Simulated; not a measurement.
# SiC: symmetry broken, then relaxed, part 3 of 4

The task, for SiC: disturb the structure and relax it again and break the symmetry and see whether a relaxation comes back.

DFT PBE, scalar-relativistic, plane waves, PAW. Earlier steps stand in the parts before.

## Step 11: Single point of the disturbed structure

The COD entry's cell or inner coordinates are ideal or old and differ from later refinements, so a difference from it is no clean test against experiment.

input.yaml

```yaml
crystal:
  lattice:
    - [0.0, -2.1898640989, -2.1898640989]
    - [0.0, 2.1898640989, -2.1898640989]
    - [4.3797281978, 0.0, 0.0]
  atoms:
    - { symbol: Si, position: [0.5048026098, 0.5115021278, 0.4740293134] }
    - { symbol: Si, position: [-0.0048026098, -0.0115021278, 0.0259706866] }
    - { symbol: C, position: [0.0141265363, 0.4923727367, 0.2429450343] }
    - { symbol: C, position: [0.4858734637, 0.0076272633, 0.7570549657] }
basis:
  ecutwfc: 420
kpoints:
  mp_grid: { grid: [8, 8, 6] }
hamiltonian:
  xc: pbe
scf:
  occupations: { method: gaussian, width: 0.05 }
output:
  forces: true
  stress: true
  eigenvalues: true
```

Run with:

```
dft run input.yaml --threads 1 --pin off --max-ram 2560MiB --backend cpu --events-out ev --progress --plain --runs-dir out
```

The program printed, cut to the lines that bear on the results:

```text
Warning: RAYON_NUM_THREADS=1 ignored (pool sized by the plan → 1); use --threads N
[...]
Pseudopotentials: kind: paw
Pseudopotential: Si, paw, valence charge 4, recommended cutoff 420 eV (normal), Si.paw
Pseudopotential: C, paw, valence charge 4, recommended cutoff 420 eV (normal), C.paw
Functional definition: PBE
[...]
Crystal: 4 atoms, lattice volume = 42.006 Å³
[...]
  atom   3  C      0.93148683     0.58490577     0.59242253
  atom   4  C     -0.74710122    -0.62463546    -0.33386318
[...]
--- Stress (GPa, compression-positive) ---
       -1.750138      -1.217702      -0.876239
       -1.217702       3.975645      -1.140272
       -0.876238      -1.140272       4.179986
  P = ⅓ Tr σ = 2.1352 GPa (21.352 kbar)
--- Band table (eV; the first three rows and the last of 196) ---
  k-point 0: bands = ["-6.2174", "-0.9048", "1.5440", "5.6629", "5.7651", "9.2799", "9.5069", "9.6397", "10.5089", "13.3055", "15.3538", "16.4748"]
[...]
```

Run time: 8.6 s. Hardware: 1 thread of Intel Xeon Platinum 8259CL at 2.50GHz (Skylake/Cascade Lake), shared host; peak memory 0.45 GiB.

## Step 12: Changing settings: dispersion d3bjatm

input.yaml: that of step 11 with these lines changed.

```diff
@@ -16,2 +16,3 @@
   xc: pbe
+  dispersion: d3bjatm
 scf:
@@ -20,3 +21,3 @@
   forces: true
+  eigenvalues: true
   stress: true
-  eigenvalues: true
```

Run with:

```
dft run input.yaml --threads 1 --pin off --max-ram 2560MiB --backend cpu --events-out ev --progress --plain --runs-dir out
```

The program printed, cut to the lines that bear on the results:

```text
Warning: RAYON_NUM_THREADS=1 ignored (pool sized by the plan → 1); use --threads N
[...]
[... 4 set-up lines as earlier in the session ...]
[...]
Crystal: 4 atoms, lattice volume = 42.006 Å³
[...]
  atom   3  C      0.93211588     0.58582628     0.59244582
  atom   4  C     -0.74694643    -0.62492577    -0.33307436
[...]
--- Stress (GPa, compression-positive) ---
       -5.729696      -1.219723      -0.879592
       -1.219723      -0.000706      -1.143985
       -0.879590      -1.143985       0.202743
  P = ⅓ Tr σ = -1.8426 GPa (-18.426 kbar)
--- Band table (eV; the first three rows and the last of 196) ---
  k-point 0: bands = ["-6.2174", "-0.9048", "1.5440", "5.6629", "5.7651", "9.2799", "9.5069", "9.6397", "10.5089", "13.3055", "15.3538", "16.4748"]
[...]
```

Wall time 8.9 s (1 thread of Intel Xeon Platinum 8259CL at 2.50GHz (Skylake/Cascade Lake), shared host); peak memory 0.45 GiB.

| run | ending | energy change | pressure (GPa) | gap (eV) | force (eV/Å) | cycles | time |
| --- | --- | --- | --- | --- | --- | --- | --- |
| step 11 | converged | 0 | 2.1 | 0.00 | 4.50 | 6 | 8.6 s |
| variant | converged | -279.1 meV/atom (offset of the dispersion model) | -1.8 | 0.00 | 4.50 | 6 | 8.9 s |

Changing the dispersion term moves the energy by -279.1 meV/atom, and the pressure goes from 2.1 to -1.8 GPa. The dispersion term adds attraction between atoms and pulls the pressure down.

## Step 13: Relaxation of the disturbed structure

input.yaml: that of step 11 with these lines changed.

```diff
@@ -22 +22,10 @@
   eigenvalues: true
+  write_density: true
+  write_potential: true
+  elf: true
+  volumetric_format: npy
+relax:
+  adjacent_minimum: "off"
+  f_tol: 0.01
+  max_steps: 80
+  cell: { stress_tol: 0.1 }
```

Run with:

```
dft run input.yaml --threads 1 --pin off --max-ram 2560MiB --backend cpu --events-out ev --progress --plain --runs-dir out
```

The program printed:

```text
Warning: RAYON_NUM_THREADS=1 ignored (pool sized by the plan → 1); use --threads N
[... 9 set-up lines as earlier in the session ...]
Crystal: 4 atoms, lattice volume = 42.006 Å³
Basis set: ecut = 420 eV, 823 PW (Γ), exchange–correlation on 48×48×60 points (8 copies of the dense FFT grid, shifted against one another)
Bands: 12, of which v1, the nominal top of the filled ones, is band 8 counted from 1 (7 counted from 0)
[... 1 set-up line as earlier in the session ...]
Space group: P1 (ITA 1), of the structure as read, at distance tolerance 3.5e-5 Å
k-points: 196 of 384 (time reversal used)
[... 8 set-up lines as earlier in the session ...]
SCF iter   1: F=—  HF=-1773.734584 eV  |F-HF|=—  |Δ(HF+E_count)|=         —  Δρ=2.78e-3  dr2=5.62e-3  ethr=1.77e-3  ⟨swp⟩=5.3  Hψ=15788  notcnv=0
preconditioner: auto → none  [insulator: Δε(μ)=0.628 eV  Ē_g=11.761 eV  σ=0.050 eV  W_gap=0.60  n_scr=6 (ndim 8)  ℏωp=22.9 eV  f_vac=0.000  D(μ)=0.16/eV (n_scr^D=0)  ε∞_Penn≈4.8]
SCF iter   2: F=—  HF=-1773.733720 eV  |F-HF|=—  |Δ(HF+E_count)|=   8.65e-4  Δρ=1.68e-3  dr2=1.17e-3  ethr=3.51e-5  ⟨swp⟩=2.6  Hψ=5533  notcnv=0
SCF iter   3: F=—  HF=-1773.733547 eV  |F-HF|=—  |Δ(HF+E_count)|=   1.73e-4  Δρ=5.42e-4  dr2=1.04e-4  ethr=7.31e-6  ⟨swp⟩=2.2  Hψ=3567  notcnv=0
SCF iter   4: F=—  HF=-1773.733584 eV  |F-HF|=—  |Δ(HF+E_count)|=   3.72e-5  Δρ=2.68e-4  dr2=1.66e-5  ethr=6.48e-7  ⟨swp⟩=2.6  Hψ=3602  notcnv=0
SCF iter   5: F=—  HF=-1773.733600 eV  |F-HF|=—  |Δ(HF+E_count)|=   1.54e-5  Δρ=8.56e-5  dr2=1.10e-6  ethr=1.03e-7  ⟨swp⟩=2.5  Hψ=3712  notcnv=0
SCF iter   6: F=-1773.733602 eV  HF=-1773.733602 eV  |F-HF|=3.51e-8  |Δ(HF+E_count)|=   2.63e-6  Δρ=1.42e-5  dr2=7.01e-8  ethr=6.25e-10  ⟨swp⟩=6.8  Hψ=15167  notcnv=0
SCF 1 converged in 6 iterations: F = -1773.733602 eV  dr2 = 7.01e-8
relax step   1: F+E_penalty+E_count = -1773.73360236 eV  Δ(F+E_penalty+E_count) = +0.000e0 eV  max|allowed force component| = 4.460e0 eV/Å  Δτ_max = 0.0000 Å  P = +2.135 GPa  Ω = 42.006 Å³  (6 SCF iters, dr2 threshold 1.00e-7 eV, accepted)
Crystal: 4 atoms, lattice volume = 41.748 Å³
Basis set: ecut = 420 eV, 815 PW (Γ), exchange–correlation on 48×48×60 points (8 copies of the dense FFT grid, shifted against one another)
[... 2 set-up lines as earlier in the session ...]
iter 1 solved again at ethr=6.85e-4 eV; its pass at ethr=3.10e-3 eV (dr2=1.10e-1 eV) is discarded
SCF iter   1: F=—  HF=-1774.291614 eV  |F-HF|=—  |Δ(HF+E_count)|=         —  Δρ=1.67e-2  dr2=1.12e-1  ethr=6.85e-4  ⟨swp⟩=1.0  Hψ=17669  notcnv=0
preconditioner: auto → none  [insulator: Δε(μ)=0.999 eV  Ē_g=11.922 eV  σ=0.050 eV  W_gap=1.00  n_scr=6 (ndim 8)  ℏωp=23.0 eV  f_vac=0.000  D(μ)=0.00/eV (n_scr^D=0)  ε∞_Penn≈4.7]
SCF iter   2: F=—  HF=-1774.266247 eV  |F-HF|=—  |Δ(HF+E_count)|=   2.54e-2  Δρ=5.42e-3  dr2=1.72e-2  ethr=6.85e-4  ⟨swp⟩=2.2  Hψ=4405  notcnv=0
SCF iter   3: F=—  HF=-1774.262970 eV  |F-HF|=—  |Δ(HF+E_count)|=   3.28e-3  Δρ=3.59e-3  dr2=3.72e-3  ethr=1.08e-4  ⟨swp⟩=2.2  Hψ=4470  notcnv=0
SCF iter   4: F=—  HF=-1774.262789 eV  |F-HF|=—  |Δ(HF+E_count)|=   1.81e-4  Δρ=1.56e-3  dr2=6.90e-4  ethr=2.33e-5  ⟨swp⟩=1.9  Hψ=3610  notcnv=0
SCF iter   5: F=—  HF=-1774.262777 eV  |F-HF|=—  |Δ(HF+E_count)|=   1.15e-5  Δρ=4.56e-4  dr2=5.94e-5  ethr=4.31e-6  ⟨swp⟩=2.5  Hψ=3752  notcnv=0
SCF iter   6: F=—  HF=-1774.262780 eV  |F-HF|=—  |Δ(HF+E_count)|=   2.72e-6  Δρ=8.16e-5  dr2=1.24e-6  ethr=3.71e-7  ⟨swp⟩=2.5  Hψ=3804  notcnv=0
SCF iter   7: F=-1774.262781 eV  HF=-1774.262781 eV  |F-HF|=2.43e-8  |Δ(HF+E_count)|=   6.63e-7  Δρ=1.46e-5  dr2=6.76e-8  ethr=2.50e-9  ⟨swp⟩=10.1  Hψ=18410  notcnv=0
SCF 2 converged in 7 iterations: F = -1774.262781 eV  dr2 = 6.76e-8
relax step   2: F+E_penalty+E_count = -1774.26278057 eV  Δ(F+E_penalty+E_count) = -5.292e-1 eV  max|allowed force component| = 1.297e0 eV/Å  Δτ_max = 0.0916 Å  P = +1.547 GPa  Ω = 41.748 Å³  energy of the carried Pulay correction = +4.508e-4 eV  (7 SCF iters, dr2 threshold 4.00e-7 eV, accepted)
Crystal: 4 atoms, lattice volume = 41.914 Å³
iter 1 solved again at ethr=1.29e-4 eV; its pass at ethr=3.10e-3 eV (dr2=2.07e-2 eV) is discarded
SCF iter   1: F=—  HF=-1774.325662 eV  |F-HF|=—  |Δ(HF+E_count)|=         —  Δρ=6.85e-3  dr2=2.09e-2  ethr=1.29e-4  ⟨swp⟩=1.0  Hψ=17483  notcnv=0
preconditioner: auto → none  [insulator: Δε(μ)=1.315 eV  Ē_g=11.891 eV  σ=0.050 eV  W_gap=1.00  n_scr=6 (ndim 8)  ℏωp=22.9 eV  f_vac=0.000  D(μ)=0.00/eV (n_scr^D=0)  ε∞_Penn≈4.7]
SCF iter   2: F=—  HF=-1774.320289 eV  |F-HF|=—  |Δ(HF+E_count)|=   5.37e-3  Δρ=2.10e-3  dr2=2.63e-3  ethr=1.29e-4  ⟨swp⟩=2.2  Hψ=4488  notcnv=0
SCF iter   3: F=—  HF=-1774.319800 eV  |F-HF|=—  |Δ(HF+E_count)|=   4.89e-4  Δρ=1.38e-3  dr2=5.75e-4  ethr=1.64e-5  ⟨swp⟩=2.2  Hψ=3422  notcnv=0
SCF iter   4: F=—  HF=-1774.319774 eV  |F-HF|=—  |Δ(HF+E_count)|=   2.59e-5  Δρ=5.52e-4  dr2=1.02e-4  ethr=3.59e-6  ⟨swp⟩=2.5  Hψ=3443  notcnv=0
SCF iter   5: F=—  HF=-1774.319769 eV  |F-HF|=—  |Δ(HF+E_count)|=   5.35e-6  Δρ=1.92e-4  dr2=8.55e-6  ethr=6.35e-7  ⟨swp⟩=2.5  Hψ=3565  notcnv=0
SCF iter   6: F=-1774.319771 eV  HF=-1774.319771 eV  |F-HF|=1.39e-7  |Δ(HF+E_count)|=   1.80e-6  Δρ=3.84e-5  dr2=2.41e-7  ethr=2.50e-9  ⟨swp⟩=7.7  Hψ=16940  notcnv=0
SCF 3 converged in 6 iterations: F = -1774.319771 eV  dr2 = 2.41e-7
relax step   3: F+E_penalty+E_count = -1774.31977080 eV  Δ(F+E_penalty+E_count) = -5.699e-2 eV  max|allowed force component| = 4.096e-3 eV/Å  Δτ_max = 0.0349 Å  P = +0.475 GPa  Ω = 41.914 Å³  energy of the carried Pulay correction = +1.609e-4 eV  (6 SCF iters, dr2 threshold 4.00e-7 eV, accepted)
Crystal: 4 atoms, lattice volume = 41.997 Å³
iter 1 solved again at ethr=8.12e-7 eV; its pass at ethr=3.10e-3 eV (dr2=1.30e-4 eV) is discarded
SCF iter   1: F=—  HF=-1774.319853 eV  |F-HF|=—  |Δ(HF+E_count)|=         —  Δρ=5.05e-4  dr2=1.29e-4  ethr=8.12e-7  ⟨swp⟩=1.0  Hψ=14170  notcnv=0
preconditioner: auto → none  [insulator: Δε(μ)=1.364 eV  Ē_g=11.878 eV  σ=0.050 eV  W_gap=1.00  n_scr=6 (ndim 8)  ℏωp=22.9 eV  f_vac=0.000  D(μ)=0.00/eV (n_scr^D=0)  ε∞_Penn≈4.7]
SCF iter   2: F=—  HF=-1774.319818 eV  |F-HF|=—  |Δ(HF+E_count)|=   3.58e-5  Δρ=1.41e-4  dr2=6.62e-6  ethr=8.04e-7  ⟨swp⟩=2.0  Hψ=3747  notcnv=0
SCF iter   3: F=—  HF=-1774.319816 eV  |F-HF|=—  |Δ(HF+E_count)|=   1.37e-6  Δρ=5.33e-5  dr2=8.77e-7  ethr=2.50e-9  ⟨swp⟩=10.4  Hψ=20893  notcnv=0
SCF iter   4: F=-1774.319816 eV  HF=-1774.319816 eV  |F-HF|=6.79e-9  |Δ(HF+E_count)|=   1.06e-7  Δρ=1.07e-5  dr2=4.09e-8  ethr=2.50e-9  ⟨swp⟩=9.1  Hψ=17124  notcnv=0
SCF 4 converged in 4 iterations: F = -1774.319816 eV  dr2 = 4.09e-8
relax step   4: F+E_penalty+E_count = -1774.31981644 eV  Δ(F+E_penalty+E_count) = -4.565e-5 eV  max|allowed force component| = 5.136e-4 eV/Å  Δτ_max = 0.0002 Å  P = +0.046 GPa  Ω = 41.997 Å³  energy of the carried Pulay correction = +1.613e-5 eV  (4 SCF iters, dr2 threshold 4.00e-7 eV, accepted)
[... 1 set-up line as earlier in the session ...]
iter 1 solved again at ethr=5.13e-8 eV; its pass at ethr=3.10e-3 eV (dr2=8.21e-6 eV) is discarded
SCF iter   1: F=—  HF=-1774.319732 eV  |F-HF|=—  |Δ(HF+E_count)|=         —  Δρ=1.23e-5  dr2=4.40e-8  ethr=5.13e-8  ⟨swp⟩=3.1  Hψ=22579  notcnv=0
preconditioner: auto → none  [insulator: Δε(μ)=1.371 eV  Ē_g=11.880 eV  σ=0.050 eV  W_gap=1.00  n_scr=6 (ndim 8)  ℏωp=22.9 eV  f_vac=0.000  D(μ)=0.00/eV (n_scr^D=0)  ε∞_Penn≈4.7]
SCF iter   2: F=—  HF=-1774.319733 eV  |F-HF|=—  |Δ(HF+E_count)|=   9.76e-7  Δρ=6.39e-6  dr2=1.29e-8  ethr=2.75e-10  ⟨swp⟩=2.0  Hψ=3920  notcnv=0
SCF iter   3: F=—  HF=-1774.319733 eV  |F-HF|=—  |Δ(HF+E_count)|=   1.75e-9  Δρ=3.43e-6  dr2=2.71e-9  ethr=8.04e-11  ⟨swp⟩=2.2  Hψ=3411  notcnv=0
SCF iter   4: F=—  HF=-1774.319733 eV  |F-HF|=—  |Δ(HF+E_count)|=   1.57e-9  Δρ=1.29e-6  dr2=3.97e-10  ethr=1.70e-11  ⟨swp⟩=2.2  Hψ=3883  notcnv=0
SCF iter   5: F=-1774.319733 eV  HF=-1774.319733 eV  |F-HF|=1.46e-11  |Δ(HF+E_count)|=  2.69e-10  Δρ=3.01e-7  dr2=1.70e-11  ethr=1.00e-12  ⟨swp⟩=6.0  Hψ=10576  notcnv=0
SCF 5 converged in 5 iterations: F = -1774.319733 eV  dr2 = 1.70e-11
relax step   5: F+E_penalty+E_count = -1774.31973309 eV  Δ(F+E_penalty+E_count) = +8.335e-5 eV  max|allowed force component| = 6.042e-4 eV/Å  Δτ_max = 0.0000 Å  P = +0.049 GPa  Ω = 41.997 Å³  stress off target by 5.93e-2 GPa  SCF on the basis re-selected at this cell (its energy is not comparable with the rows above)  (5 SCF iters)
basis re-selected at this cell: Δ(F+E_penalty+E_count) = +8.335e-5 eV, ΔP = +0.003 GPa vs the last step (what re-selecting the basis moved, of the pressure what is left beyond the Pulay correction that the steps carried, after the strain that the cell walked since its last selection, with what the two solves' SCF thresholds leave and, on support functions, any second-order correction that the steps lacked; it is no measure of the basis error at this ecutwfc). This SCF's stress stands 5.93e-2 GPa from its target on what of the cell is left free (relax.cell.stress_tol is 1.00e-1 GPa) and its largest allowed force component is 6.04e-4 eV/Å (relax.f_tol is 1.00e-2 eV/Å): within both
SCF converged after 5 iterations
Free energy (F): -1774.319733 eV
Harris-Foulkes:  -1774.319733 eV  (|F-HF|=1.46e-11)
Internal energy: -1774.319733 eV  (E = F + TS)
E sigma→0 (E₀):  -1774.319733 eV
Fermi energy:    9.982060 eV
--- Per-component energies (eV) ---
  E_band       = 55.055362
  E_kinetic    = 269.864578
  E_local      = -210.612064  (includes V_loc(G=0)·N_el)
  E_nonlocal   = 103.332350
  E_hartree    = 64.406565
  E_xc         = -210.482332
  E_vxc        = -218.057312  (∫ρ·V_xc dr)
  E_paw        = -1224.045231  (= ΣΔE_a)
  E_vpaw       = -18.285348  (= ΣTr[D̂ρ^β])
  E_aug_tail   = 0.000023  (compensation charges beyond the density's cutoff)
  E_ewald      = -566.783622
  E_smearing   = -0.000000  (= −TS)
  E_closure    = 0.000000  (closes the sum)
  Σ components = -1774.319733   (vs F -1774.319733, Δ=0.00e0)
--- Forces (eV/Å), atoms counted from 1 ---
  atom   1  Si     0.00060417     0.00021106     0.00041929
  atom   2  Si    -0.00022788     0.00004580    -0.00004278
  atom   3  C     -0.00007930    -0.00032491    -0.00034217
  atom   4  C     -0.00029695     0.00006798    -0.00003413
  max |Σ_I F_I| component: 2.14e-7 eV/Å
--- Stress (GPa, compression-positive) ---
        0.059178       0.001361       0.000569
        0.001361       0.044185       0.000942
        0.000569       0.000942       0.044569
  P = ⅓ Tr σ = 0.0493 GPa (0.493 kbar)
--- Band table (eV; the first three rows and the last of 196) ---
  k-point 0: bands = ["-5.9932", "-1.0425", "1.5455", "6.1372", "6.1372", "9.2955", "9.2956", "9.2965", "10.6674", "13.5683", "15.3382", "16.5037"]
  k-point 1: bands = ["-5.8141", "-1.9136", "2.5486", "6.2830", "6.2831", "8.7486", "8.9586", "8.9587", "10.9880", "13.7869", "15.7248", "16.1298"]
  k-point 2: bands = ["-5.2819", "-3.2514", "4.2492", "6.7106", "6.7107", "7.4936", "8.1973", "8.1974", "11.9232", "14.4548", "14.7628", "16.4932"]
  k-point 195: bands = ["-0.8204", "-0.8202", "2.2931", "2.2931", "4.3749", "4.3749", "4.6674", "4.6674", "14.4847", "14.4848", "18.5923", "18.5923"]
--- Relaxed structure (4 steps of the walk, 4 accepted, 1 SCFs on fresh bases) ---
  F+E_penalty+E_count = -1774.31973309 eV   max|allowed force component| = 6.042e-4 eV/Å   (the final SCF, on the basis selected at the relaxed cell)
  cell:  # Å, volume = 41.9967 Å³
    - [4.323083206751016e-6, -2.189817696188767, -2.189814414686784]
    - [-2.7732155047139157e-6, 2.189820957791991, -2.189817676290008]
    - [4.37894646059291, -7.0962987114649315e-6, -1.5498677020371002e-6]
  atoms:
    - { symbol: Si, position: [0.500003934682946, 0.5000021723027885, 0.4999965304388183] }
    - { symbol: Si, position: [-4.1374242786157154e-7, -1.6744807621733e-6, 1.2960142425593653e-6] }
    - { symbol: C, position: [-4.46005277315864e-6, 0.49999927831811963, 0.25000022112124315] }
    - { symbol: C, position: [0.5000009391122551, 2.238598543202741e-7, 0.750001952425696] }
```

It took 55 s on 1 thread of Intel Xeon Platinum 8259CL at 2.50GHz (Skylake/Cascade Lake), shared host; peak memory 0.49 GiB.

The steps of the relaxation:

```csv
step,E - E(step 1) (eV/cell),largest force component (eV/Å),pressure (GPa),volume (Å³)
1,0.0000,4.4600,2.14,42.01
2,-0.5292,1.2973,1.55,41.75
3,-0.5862,0.0041,0.48,41.91
4,-0.5862,0.0005,0.05,42.00
5,-0.5861,0.0006,0.05,42.00
```

Step 1 is the start. Step 5 repeats the geometry before it on a plane-wave basis chosen anew for that cell, so its energy need not be comparable with the rows above.

|  | before | after | change |
| --- | --- | --- | --- |
| a (Å) | 3.097 | 3.097 | 0.0 % |
| b (Å) | 3.097 | 3.097 | 0.0 % |
| c (Å) | 4.380 | 4.379 | 0.0 % |
| volume (Å³/atom) | 10.50 | 10.50 | 0.0 % |
| shortest distance (Å) | 1.808 | 1.896 | +4.9 % |
| space group (0.01 Å) | P1 | F-43m | changed |

The maps below are laid out on this run's own conventional cell (a, b, c = 4.380, 4.380, 4.379 Å).

Density in a lattice plane of the grid's cell (edges 4.38 and 4.38 Å, at 0.000 of the third edge), which holds Si.

Ten even steps from ' ' (0.05 e/Å³) to '@' (0.43 e/Å³):
```
..::==##%%##++--::..          ..::--++##%%##==::
==++##@@@@%%**==--....      ....--==**%%@@@@##++
####@@@@@@%%##++==--::......::--==++##%%@@@@@@##
####%%%%%%%%##**++==----------==++**##%%%%%%%%##
++++****##########****++++++****##########****++
------==++**##%%%%%%%%######%%%%%%%%##**++==----
....::--==++##%%@@@@@@######@@@@@@%%##++==--::..
    ....--==**%%@@@@##++==++##@@@@%%**==--....  
      ..::--++##%%##==::..::==##%%##++--::..    
      ..::--++####**--      --**####++--::..    
      ..::--++##%%##==::..::==##%%##++--::..    
    ....--==**%%@@@@##++==++##@@@@%%**==--....  
....::--==++##%%@@@@@@######@@@@@@%%##++==--::..
------==++**##%%%%%%%%######%%%%%%%%##**++==----
++++****##########****++++++****##########****++
####%%%%%%%%##**++==----------==++**##%%%%%%%%##
####@@@@@@%%##++==--::......::--==++##%%@@@@@@##
==++##@@@@%%**==--....      ....--==**%%@@@@##++
..::==##%%##++--::..          ..::--++##%%##==::
    --**####++--::..          ..::--++####**--  
```
Columns run along the first of these edges and rows up along the second, over one cell in 24 and 20 even steps from the bottom left corner. Atoms in the plane (fractional): Si at (0.50, 0.50), Si at (0.00, 0.00).

ELF in the same plane.

Ten even steps from ' ' (0.02) to '@' (0.72):
```
--::::==++**++--::              ::--++**++==::::
::::++##%%%%**++--..          ..--++**%%%%##++::
--++##@@@@@@%%**==--::......::--==**%%@@@@@@##++
++**##@@@@@@%%##**++==--::--==++**##%%@@@@@@##**
==++**##%%%%%%%%%%##**++==++**##%%%%%%%%%%##**++
::--==++**##%%@@@@@@##**++**##@@@@@@%%##**++==--
....::--==**%%@@@@@@##++--++##@@@@@@%%**==--::..
      ..--++**%%%%##++::::::++##%%%%**++--..    
        ::--++**++==::::--::::==++**++--::      
        ..::==++==::::--**--::::==++==::..      
        ::--++**++==::::--::::==++**++--::      
      ..--++**%%%%##++::::::++##%%%%**++--..    
....::--==**%%@@@@@@##++--++##@@@@@@%%**==--::..
::--==++**##%%@@@@@@##**++**##@@@@@@%%##**++==--
==++**##%%%%%%%%%%##**++==++**##%%%%%%%%%%##**++
++**##@@@@@@%%##**++==--::--==++**##%%@@@@@@##**
--++##@@@@@@%%**==--::......::--==**%%@@@@@@##++
::::++##%%%%**++--..          ..--++**%%%%##++::
--::::==++**++--::              ::--++**++==::::
**--::::==++==::..              ..::==++==::::--
```
Columns run along the first of these edges and rows up along the second, over one cell in 24 and 20 even steps from the bottom left corner. Atoms in the plane (fractional): Si at (0.50, 0.50), Si at (0.00, 0.00).

Both are smooth fields of the valence electrons: close to the nuclei they are not physical.

Outside the cores ELF peaks at 0.93 on the C–Si line, 0.9 Å from C.

(Part 3 of 4 ends here.)
